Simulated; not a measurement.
# AsH₂+ (triplet): PBE, BLYP, r2SCAN, B97M-V, PBE0, B3LYP, wB97M-V, B2PLYP over vertical gaps between states, def2-QZVPP

Aim: run AsH₂+ (triplet) with these functionals over vertical gaps between states, and hold them against the top wave-function level at the same points.

Program: an electronic-structure code, Gaussian basis. Level of theory: def2-QZVPP, all electrons in the functionals, frozen cores in the correlation of double hybrids and RPA. These are calculated values, not measurements.

To be run: PBE, BLYP, r2SCAN, B97M-V, PBE0, B3LYP, wB97M-V, B2PLYP, at charge 1, triplet; charge 1, singlet; charge 1, quintet.

6 further runs of the same task are left out: 6 set aside as unsound or not needed.

## (1) What is computed

The geometry is a PBE0/def2-TZVP stationary point (not a proven minimum). No spin-orbit coupling is included. The filled d shell of As may be among the frozen orbitals whatever the setting's name suggests; the logs give the count.

3 atoms, charge 1, spin multiplicity 3.

Atoms are counted from 1 here; the program's logs count them from 0.

Bond lengths: As1–H2 1.511 Å, As1–H3 1.511 Å. Angles: H2–As1–H3 122.3°.

Coordinates:

```xyz
3

As    0.00000   -0.01910    0.00000
H     0.00000    0.70980   -1.32401
H     0.00000    0.70980    1.32401
```

No dispersion term is added; B97M-V, wB97M-V hold VV10 nonlocal correlation. B3LYP takes the VWN-RPA correlation.

The geometry shown and the zero of energy belong to the point charge 1, triplet. The yardstick, RCCSD(T), and other wave-function levels (R restricted, U unrestricted, valence and pair active spaces) come from earlier runs.

## (2) PBE, charge 1, triplet

The input, in.yaml:

```yaml
crystal:
  periodic: [false, false, false]
  atoms:
    - {symbol: As, position_ang: [0.000000, -0.019098, 0.000000]}
    - {symbol: H, position_ang: [0.000000, 0.709797, -1.324011]}
    - {symbol: H, position_ang: [0.000000, 0.709797, 1.324011]}
basis:
  gaussian: {orbitals: "def2-QZVPP.json"}
total_charge: 1
magnetization: {spin_polarized: true, initial_magnetization: 2}
hamiltonian: {xc: {name: PBE}}
output: {orbitals: {seedname: orbitals}}
```

Started as:

```console
> dft run in.yaml --threads 1 --pin off --events-out ev --progress --plain --max-ram 2393MiB
```

What it wrote:

```text
Functional definition: PBE
  name "PBE"
  cite "Perdew, Burke & Ernzerhof, Phys. Rev. Lett. 77, 3865 (1996) doi:10.1103/PhysRevLett.77.3865"
  parent pbe
  parameter kappa = 0.804
  parameter beta = 0.06672455060314922
  exchange = pbe_x(kappa = kappa, mu = beta*pi^2/3)
  correlation = pbe_c(beta = beta)
619 factors; their error is unknown
mean field evaluation 1: about -60853.8193 eV, gradient 1.2e1 eV
mean field evaluation 2: about -60854.3210 eV, gradient 9.2e0 eV
mean field evaluation 4: about -60854.5770 eV, gradient 4.1e-1 eV
mean field evaluation 8: about -60854.5738 eV, gradient 8.2e-2 eV
mean field evaluation 16: about -60854.5738 eV, gradient 1.3e-5 eV
mean field -60854.57382504 eV, -2236.3643393587 hartree, gradient 1.3e-5 eV, S^2 2.002095; 0 other end points of the search recorded, 0 dependent functions left out
reference -60854.57386297 eV, -2236.3643407526 hartree; 18, 16 occupied and 131, 133 virtual orbitals, 619 factors
Total energy: -60854.57386297 eV, -2236.3643407526 hartree
```

It took 2.1 s on 1 thread of Arm Neoverse V2, shared host.

From the report: ⟨S²⟩ of the determinant 2.002 (pure triplet: 2.00).

## (3) PBE, charge 1, singlet

in.yaml, as its differences from that of step 2:

```diff
@@ -9,3 +9,3 @@
 total_charge: 1
-magnetization: {spin_polarized: true, initial_magnetization: 2}
+magnetization: {spin_polarized: true, initial_magnetization: 0}
 hamiltonian: {xc: {name: PBE}}
```

Same command.

What it wrote:

```text
Functional definition: PBE
  name "PBE"
  cite "Perdew, Burke & Ernzerhof, Phys. Rev. Lett. 77, 3865 (1996) doi:10.1103/PhysRevLett.77.3865"
  parent pbe
  parameter kappa = 0.804
  parameter beta = 0.06672455060314922
  exchange = pbe_x(kappa = kappa, mu = beta*pi^2/3)
  correlation = pbe_c(beta = beta)
619 factors; their error is unknown
mean field evaluation 1: about -60854.1844 eV, gradient 1.1e1 eV
mean field evaluation 2: about -60854.7677 eV, gradient 4.5e0 eV
mean field evaluation 4: about -60854.8574 eV, gradient 1.1e-1 eV
mean field evaluation 8: about -60854.8534 eV, gradient 8.4e-2 eV
mean field evaluation 16: about -60854.8534 eV, gradient 7.7e-6 eV
mean field evaluation 32: about -60854.8566 eV, gradient 3.4e-1 eV
mean field -60854.91221948 eV, -2236.3767751250 hartree, gradient 2.7e-5 eV, S^2 0.392728; 8 other end points of the search recorded, 0 dependent functions left out
reference -60854.91225507 eV, -2236.3767764326 hartree; 17, 17 occupied and 132, 132 virtual orbitals, 619 factors
Total energy: -60854.91225507 eV, -2236.3767764326 hartree
```

It took 8 s on 1 thread of Arm Neoverse V2, shared host.

From the report: ⟨S²⟩ of the determinant 0.393 (pure singlet: 0.00).

From charge 1, triplet: -0.338 eV.

## (4) PBE, charge 1, quintet

in.yaml, as its differences from that of step 3:

```diff
@@ -9,3 +9,3 @@
 total_charge: 1
-magnetization: {spin_polarized: true, initial_magnetization: 0}
+magnetization: {spin_polarized: true, initial_magnetization: 4}
 hamiltonian: {xc: {name: PBE}}
```

Same command.

What it wrote:

```text
Functional definition: PBE
  name "PBE"
  cite "Perdew, Burke & Ernzerhof, Phys. Rev. Lett. 77, 3865 (1996) doi:10.1103/PhysRevLett.77.3865"
  parent pbe
  parameter kappa = 0.804
  parameter beta = 0.06672455060314922
  exchange = pbe_x(kappa = kappa, mu = beta*pi^2/3)
  correlation = pbe_c(beta = beta)
619 factors; their error is unknown
mean field evaluation 1: about -60845.8533 eV, gradient 1.2e1 eV
mean field evaluation 2: about -60846.1280 eV, gradient 1.2e1 eV
mean field evaluation 4: about -60846.5516 eV, gradient 2.9e-1 eV
mean field evaluation 8: about -60846.5480 eV, gradient 7.7e-2 eV
mean field -60846.54802976 eV, -2236.0693968220 hartree, gradient 4.6e-5 eV, S^2 6.001403; 0 other end points of the search recorded, 0 dependent functions left out
reference -60846.54807345 eV, -2236.0693984276 hartree; 19, 15 occupied and 130, 134 virtual orbitals, 619 factors
Total energy: -60846.54807345 eV, -2236.0693984276 hartree
```

Run time: 2.1 s. Hardware: 1 thread of Arm Neoverse V2, shared host.

From the report: ⟨S²⟩ of the determinant 6.001 (pure quintet: 6.00).

From charge 1, triplet: +8.026 eV.

## (5) BLYP, charge 1, triplet

in.yaml, as its differences from that of step 4:

```diff
@@ -9,4 +9,3 @@
 total_charge: 1
-magnetization: {spin_polarized: true, initial_magnetization: 4}
-hamiltonian: {xc: {name: PBE}}
-output: {orbitals: {seedname: orbitals}}
+magnetization: {spin_polarized: true, initial_magnetization: 2}
+hamiltonian: {xc: {name: BLYP}}
```

Launched as before.

What it wrote:

```text
Functional definition: BLYP
  name "BLYP"
  cite "Becke, Phys. Rev. A 38, 3098 (1988) doi:10.1103/PhysRevA.38.3098"
  cite "Lee, Yang & Parr, Phys. Rev. B 37, 785 (1988) doi:10.1103/PhysRevB.37.785"
  parameter beta = 0.0042
  parameter a = 0.04918
  parameter b = 0.132
  parameter c = 0.2533
  parameter d = 0.349
  exchange = b88_x(beta = beta)
  correlation = lyp_c(a = a, b = b, c = c, d = d)
619 factors; their error is unknown
mean field evaluation 1: about -60864.3067 eV, gradient 1.2e1 eV
mean field evaluation 2: about -60864.8617 eV, gradient 9.3e0 eV
mean field evaluation 4: about -60865.1553 eV, gradient 4.0e-1 eV
mean field evaluation 8: about -60865.1520 eV, gradient 8.2e-2 eV
mean field evaluation 16: about -60865.1521 eV, gradient 1.2e-5 eV
mean field -60865.15205282 eV, -2236.7530820592 hartree, gradient 1.2e-5 eV, S^2 2.001308; 0 other end points of the search recorded, 0 dependent functions left out
reference -60865.15230186 eV, -2236.7530912115 hartree; 18, 16 occupied and 131, 133 virtual orbitals, 619 factors
Total energy: -60865.15230186 eV, -2236.7530912115 hartree
```

It took 2.1 s on 1 thread of Arm Neoverse V2, shared host.

From the report: ⟨S²⟩ of the determinant 2.001 (pure triplet: 2.00).

## (6) BLYP, charge 1, singlet

in.yaml, as its differences from that of step 5:

```diff
@@ -9,3 +9,3 @@
 total_charge: 1
-magnetization: {spin_polarized: true, initial_magnetization: 2}
+magnetization: {spin_polarized: true, initial_magnetization: 0}
 hamiltonian: {xc: {name: BLYP}}
```

Launched as before.

What it wrote:

```text
Functional definition: BLYP
  name "BLYP"
  cite "Becke, Phys. Rev. A 38, 3098 (1988) doi:10.1103/PhysRevA.38.3098"
  cite "Lee, Yang & Parr, Phys. Rev. B 37, 785 (1988) doi:10.1103/PhysRevB.37.785"
  parameter beta = 0.0042
  parameter a = 0.04918
  parameter b = 0.132
  parameter c = 0.2533
  parameter d = 0.349
  exchange = b88_x(beta = beta)
  correlation = lyp_c(a = a, b = b, c = c, d = d)
619 factors; their error is unknown
mean field evaluation 1: about -60864.8159 eV, gradient 1.1e1 eV
mean field evaluation 2: about -60865.5011 eV, gradient 4.6e0 eV
mean field evaluation 4: about -60865.6207 eV, gradient 1.1e-1 eV
mean field evaluation 8: about -60865.6167 eV, gradient 8.1e-2 eV
mean field evaluation 16: about -60865.6167 eV, gradient 1.0e-5 eV
mean field evaluation 32: about -60865.6197 eV, gradient 3.7e-1 eV
mean field -60865.64760222 eV, -2236.7712931640 hartree, gradient 1.9e-5 eV, S^2 0.292506; 8 other end points of the search recorded, 0 dependent functions left out
reference -60865.64785699 eV, -2236.7713025263 hartree; 17, 17 occupied and 132, 132 virtual orbitals, 619 factors
Total energy: -60865.64785699 eV, -2236.7713025263 hartree
```

It took 8.5 s on 1 thread of Arm Neoverse V2, shared host.

From the report: ⟨S²⟩ of the determinant 0.293 (pure singlet: 0.00).

From charge 1, triplet: -0.496 eV.

## (7) BLYP, charge 1, quintet

in.yaml, as its differences from that of step 6:

```diff
@@ -9,3 +9,3 @@
 total_charge: 1
-magnetization: {spin_polarized: true, initial_magnetization: 0}
+magnetization: {spin_polarized: true, initial_magnetization: 4}
 hamiltonian: {xc: {name: BLYP}}
```

Same command.

What it wrote:

```text
Functional definition: BLYP
  name "BLYP"
  cite "Becke, Phys. Rev. A 38, 3098 (1988) doi:10.1103/PhysRevA.38.3098"
  cite "Lee, Yang & Parr, Phys. Rev. B 37, 785 (1988) doi:10.1103/PhysRevB.37.785"
  parameter beta = 0.0042
  parameter a = 0.04918
  parameter b = 0.132
  parameter c = 0.2533
  parameter d = 0.349
  exchange = b88_x(beta = beta)
  correlation = lyp_c(a = a, b = b, c = c, d = d)
619 factors; their error is unknown
mean field evaluation 1: about -60856.2020 eV, gradient 1.3e1 eV
mean field evaluation 2: about -60856.5143 eV, gradient 1.2e1 eV
mean field evaluation 4: about -60856.9735 eV, gradient 2.7e-1 eV
mean field evaluation 8: about -60856.9698 eV, gradient 7.8e-2 eV
mean field -60856.96981177 eV, -2236.4523902467 hartree, gradient 2.6e-5 eV, S^2 6.001336; 0 other end points of the search recorded, 0 dependent functions left out
reference -60856.97008545 eV, -2236.4524003042 hartree; 19, 15 occupied and 130, 134 virtual orbitals, 619 factors
Total energy: -60856.97008545 eV, -2236.4524003042 hartree
```

Run time: 2 s. Hardware: 1 thread of Arm Neoverse V2, shared host.

From the report: ⟨S²⟩ of the determinant 6.001 (pure quintet: 6.00).

From charge 1, triplet: +8.182 eV.

## (8) r2SCAN, charge 1, triplet

in.yaml, as its differences from that of step 7:

```diff
@@ -9,3 +9,3 @@
 total_charge: 1
-magnetization: {spin_polarized: true, initial_magnetization: 4}
-hamiltonian: {xc: {name: BLYP}}
+magnetization: {spin_polarized: true, initial_magnetization: 2}
+hamiltonian: {xc: {name: r2SCAN}}
```

The command is unchanged.

What it wrote:

```text
Functional definition: r2SCAN
  name "r2SCAN"
  cite "Furness, Kaplan, Ning, Perdew & Sun, J. Phys. Chem. Lett. 11, 8208 (2020) doi:10.1021/acs.jpclett.0c02405"
  cite "Furness, Kaplan, Ning, Perdew & Sun, J. Phys. Chem. Lett. 11, 9248 (2020) doi:10.1021/acs.jpclett.0c03077"
  parent r2scan
  parameter k0 = 0.174
  parameter k1 = 0.065
  parameter a1 = 4.9479
  exchange = r2scan_x(k0 = k0, k1 = k1, a1 = a1)
  correlation = r2scan_c
619 factors; their error is unknown
mean field evaluation 1: about -60862.9461 eV, gradient 1.1e1 eV
mean field evaluation 2: about -60863.3624 eV, gradient 9.5e0 eV
mean field evaluation 4: about -60863.5456 eV, gradient 4.9e-1 eV
mean field evaluation 8: about -60863.5424 eV, gradient 8.1e-2 eV
mean field evaluation 16: about -60863.5424 eV, gradient 2.2e-5 eV
mean field -60863.54240791 eV, -2236.6939287001 hartree, gradient 2.2e-5 eV, S^2 2.004491; 0 other end points of the search recorded, 0 dependent functions left out
reference -60863.54242166 eV, -2236.6939292050 hartree; 18, 16 occupied and 131, 133 virtual orbitals, 619 factors
Total energy: -60863.54242166 eV, -2236.6939292050 hartree
```

Wall time 4.2 s (1 thread of Arm Neoverse V2, shared host).

From the report: ⟨S²⟩ of the determinant 2.004 (pure triplet: 2.00).

## (9) r2SCAN, charge 1, singlet

in.yaml, as its differences from that of step 8:

```diff
@@ -9,3 +9,3 @@
 total_charge: 1
-magnetization: {spin_polarized: true, initial_magnetization: 2}
+magnetization: {spin_polarized: true, initial_magnetization: 0}
 hamiltonian: {xc: {name: r2SCAN}}
```

The command is unchanged.

What it wrote, shortened:

```text
Functional definition: r2SCAN
  name "r2SCAN"
  cite "Furness, Kaplan, Ning, Perdew & Sun, J. Phys. Chem. Lett. 11, 8208 (2020) doi:10.1021/acs.jpclett.0c02405"
  cite "Furness, Kaplan, Ning, Perdew & Sun, J. Phys. Chem. Lett. 11, 9248 (2020) doi:10.1021/acs.jpclett.0c03077"
  parent r2scan
[...]
619 factors; their error is unknown
[...]
mean field -60863.75698230 eV, -2236.7018141634 hartree, gradient 2.6e-5 eV, S^2 0.591074; 5 other end points of the search recorded, 0 dependent functions left out
reference -60863.75699576 eV, -2236.7018146578 hartree; 17, 17 occupied and 132, 132 virtual orbitals, 619 factors
Total energy: -60863.75699576 eV, -2236.7018146578 hartree
```

It took 17 s on 1 thread of Arm Neoverse V2, shared host.

From the report: ⟨S²⟩ of the determinant 0.591 (pure singlet: 0.00). The determinant is far from a pure spin state, so its energy mixes those of several spin states (harmless only where they are near-degenerate, as at dissociation).

From charge 1, triplet: -0.215 eV.

## (10) r2SCAN, charge 1, quintet

in.yaml, as its differences from that of step 9:

```diff
@@ -9,3 +9,3 @@
 total_charge: 1
-magnetization: {spin_polarized: true, initial_magnetization: 0}
+magnetization: {spin_polarized: true, initial_magnetization: 4}
 hamiltonian: {xc: {name: r2SCAN}}
```

The command is unchanged.

What it wrote:

```text
Functional definition: r2SCAN
  name "r2SCAN"
  cite "Furness, Kaplan, Ning, Perdew & Sun, J. Phys. Chem. Lett. 11, 8208 (2020) doi:10.1021/acs.jpclett.0c02405"
  cite "Furness, Kaplan, Ning, Perdew & Sun, J. Phys. Chem. Lett. 11, 9248 (2020) doi:10.1021/acs.jpclett.0c03077"
  parent r2scan
  parameter k0 = 0.174
  parameter k1 = 0.065
  parameter a1 = 4.9479
  exchange = r2scan_x(k0 = k0, k1 = k1, a1 = a1)
  correlation = r2scan_c
619 factors; their error is unknown
mean field evaluation 1: about -60854.8657 eV, gradient 1.2e1 eV
mean field evaluation 2: about -60855.1759 eV, gradient 1.2e1 eV
mean field evaluation 4: about -60855.4472 eV, gradient 4.5e-1 eV
mean field evaluation 8: about -60855.4441 eV, gradient 8.6e-3 eV
mean field -60855.44406338 eV, -2236.3963200277 hartree, gradient 7.1e-6 eV, S^2 6.002320; 0 other end points of the search recorded, 0 dependent functions left out
reference -60855.44407896 eV, -2236.3963206001 hartree; 19, 15 occupied and 130, 134 virtual orbitals, 619 factors
Total energy: -60855.44407896 eV, -2236.3963206001 hartree
```

Run time: 4.2 s. Hardware: 1 thread of Arm Neoverse V2, shared host.

From the report: ⟨S²⟩ of the determinant 6.002 (pure quintet: 6.00).

From charge 1, triplet: +8.098 eV.

## (11) B97M-V, charge 1, triplet

in.yaml, as its differences from that of step 10:

```diff
@@ -9,3 +9,3 @@
 total_charge: 1
-magnetization: {spin_polarized: true, initial_magnetization: 4}
-hamiltonian: {xc: {name: r2SCAN}}
+magnetization: {spin_polarized: true, initial_magnetization: 2}
+hamiltonian: {xc: {name: B97M-V}}
```

The command is unchanged.

What it wrote, shortened:

```text
Functional definition: B97M-V
  name "B97M-V"
  cite "Mardirossian & Head-Gordon, J. Chem. Phys. 142, 074111 (2015) doi:10.1063/1.4907719"
  cite "Becke, J. Chem. Phys. 107, 8554 (1997) doi:10.1063/1.475007"
  cite "Vydrov & Van Voorhis, J. Chem. Phys. 133, 244103 (2010) doi:10.1063/1.3521275"
  # Of w^i u^j: cxij and so on, Table III.
[...]
  gx(w, u) = cx00 + cx01*u + cx02*u^2 + (cx10 + cx11*u)*w
  gss(w, u) = css00 + css02*u^2 + css10*w + (css32*w^3 + css42*w^4)*u^2
  gos(w, u) = cos00 + cos01*u + cos03*u^3 + cos10*w + cos32*w^3*u^2
[...]
      + integral(e_c_pw_mod_opposite_spin*gos(b97_w_opposite, b97_u_opposite)) + vv10(b, c)
619 factors; their error is unknown
[...]
mean field -60852.46328229 eV, -2236.2867783432 hartree, gradient 4.6e-5 eV, S^2 2.002688; 0 other end points of the search recorded, 0 dependent functions left out
reference -60852.46333646 eV, -2236.2867803338 hartree; 18, 16 occupied and 131, 133 virtual orbitals, 619 factors
Total energy: -60852.46333646 eV, -2236.2867803338 hartree
```

It took 9.5 s on 1 thread of Arm Neoverse V2, shared host.

From the report: ⟨S²⟩ of the determinant 2.003 (pure triplet: 2.00).

## (12) B97M-V, charge 1, singlet

in.yaml, as its differences from that of step 11:

```diff
@@ -9,3 +9,3 @@
 total_charge: 1
-magnetization: {spin_polarized: true, initial_magnetization: 2}
+magnetization: {spin_polarized: true, initial_magnetization: 0}
 hamiltonian: {xc: {name: B97M-V}}
```

The command is unchanged.

What it wrote, shortened:

```text
Functional definition: B97M-V
  name "B97M-V"
  cite "Mardirossian & Head-Gordon, J. Chem. Phys. 142, 074111 (2015) doi:10.1063/1.4907719"
  cite "Becke, J. Chem. Phys. 107, 8554 (1997) doi:10.1063/1.475007"
  cite "Vydrov & Van Voorhis, J. Chem. Phys. 133, 244103 (2010) doi:10.1063/1.3521275"
  # Of w^i u^j: cxij and so on, Table III.
[...]
  gx(w, u) = cx00 + cx01*u + cx02*u^2 + (cx10 + cx11*u)*w
  gss(w, u) = css00 + css02*u^2 + css10*w + (css32*w^3 + css42*w^4)*u^2
  gos(w, u) = cos00 + cos01*u + cos03*u^3 + cos10*w + cos32*w^3*u^2
[...]
      + integral(e_c_pw_mod_opposite_spin*gos(b97_w_opposite, b97_u_opposite)) + vv10(b, c)
619 factors; their error is unknown
[...]
mean field -60852.85844535 eV, -2236.3013003175 hartree, gradient 2.3e-5 eV, S^2 0.336073; 7 other end points of the search recorded, 0 dependent functions left out
reference -60852.85849699 eV, -2236.3013022156 hartree; 17, 17 occupied and 132, 132 virtual orbitals, 619 factors
Total energy: -60852.85849699 eV, -2236.3013022156 hartree
```

Run time: 33 s. Hardware: 1 thread of Arm Neoverse V2, shared host; peak memory 0.28 GiB.

From the report: ⟨S²⟩ of the determinant 0.336 (pure singlet: 0.00).

From charge 1, triplet: -0.395 eV.

## (13) B97M-V, charge 1, quintet

in.yaml, as its differences from that of step 12:

```diff
@@ -9,3 +9,3 @@
 total_charge: 1
-magnetization: {spin_polarized: true, initial_magnetization: 0}
+magnetization: {spin_polarized: true, initial_magnetization: 4}
 hamiltonian: {xc: {name: B97M-V}}
```

Same command.

What it wrote, shortened:

```text
Functional definition: B97M-V
  name "B97M-V"
  cite "Mardirossian & Head-Gordon, J. Chem. Phys. 142, 074111 (2015) doi:10.1063/1.4907719"
  cite "Becke, J. Chem. Phys. 107, 8554 (1997) doi:10.1063/1.475007"
  cite "Vydrov & Van Voorhis, J. Chem. Phys. 133, 244103 (2010) doi:10.1063/1.3521275"
  # Of w^i u^j: cxij and so on, Table III.
[...]
  gx(w, u) = cx00 + cx01*u + cx02*u^2 + (cx10 + cx11*u)*w
  gss(w, u) = css00 + css02*u^2 + css10*w + (css32*w^3 + css42*w^4)*u^2
  gos(w, u) = cos00 + cos01*u + cos03*u^3 + cos10*w + cos32*w^3*u^2
[...]
      + integral(e_c_pw_mod_opposite_spin*gos(b97_w_opposite, b97_u_opposite)) + vv10(b, c)
619 factors; their error is unknown
[...]
mean field -60844.09140381 eV, -2235.9791174837 hartree, gradient 3.9e-5 eV, S^2 6.001916; 0 other end points of the search recorded, 0 dependent functions left out
reference -60844.09146390 eV, -2235.9791196919 hartree; 19, 15 occupied and 130, 134 virtual orbitals, 619 factors
Total energy: -60844.09146390 eV, -2235.9791196919 hartree
```

It took 9.5 s on 1 thread of Arm Neoverse V2, shared host.

From the report: ⟨S²⟩ of the determinant 6.002 (pure quintet: 6.00).

From charge 1, triplet: +8.372 eV.

## (14) PBE0, charge 1, triplet

in.yaml, as its differences from that of step 13:

```diff
@@ -9,3 +9,4 @@
 total_charge: 1
-magnetization: {spin_polarized: true, initial_magnetization: 4}
-hamiltonian: {xc: {name: B97M-V}}
+magnetization: {spin_polarized: true, initial_magnetization: 2}
+hamiltonian: {xc: {name: PBE0}}
+output: {orbitals: {seedname: orbitals}}
```

Same command.

What it wrote:

```text
Functional definition: PBE0
  name "PBE0"
  cite "Adamo & Barone, J. Chem. Phys. 110, 6158 (1999) doi:10.1063/1.478522"
  cite "Perdew, Burke & Ernzerhof, Phys. Rev. Lett. 77, 3865 (1996) doi:10.1103/PhysRevLett.77.3865"
  parent pbe
  parameter a = 0.25
  parameter kappa = 0.804
  parameter beta = 0.06672455060314922
  exchange = (1 - a)*pbe_x(kappa = kappa, mu = beta*pi^2/3) + a*exact_x
  correlation = pbe_c(beta = beta)
688 factors; their error is unknown
mean field evaluation 1: about -60855.8184 eV, gradient 9.6e0 eV
mean field evaluation 2: about -60856.1370 eV, gradient 7.4e0 eV
mean field evaluation 4: about -60856.2353 eV, gradient 4.0e-1 eV
mean field evaluation 8: about -60856.3768 eV, gradient 1.3e-1 eV
mean field evaluation 16: about -60856.3768 eV, gradient 1.5e-5 eV
mean field -60856.37678166 eV, -2236.4305967922 hartree, gradient 1.5e-5 eV, S^2 2.002806; 0 other end points of the search recorded, 0 dependent functions left out
reference -60856.37681020 eV, -2236.4305978412 hartree; 18, 16 occupied and 131, 133 virtual orbitals, 688 factors
Total energy: -60856.37681020 eV, -2236.4305978412 hartree
```

Run time: 3 s. Hardware: 1 thread of Arm Neoverse V2, shared host.

From the report: ⟨S²⟩ of the determinant 2.003 (pure triplet: 2.00).

(Continued in part 2 of 2.)
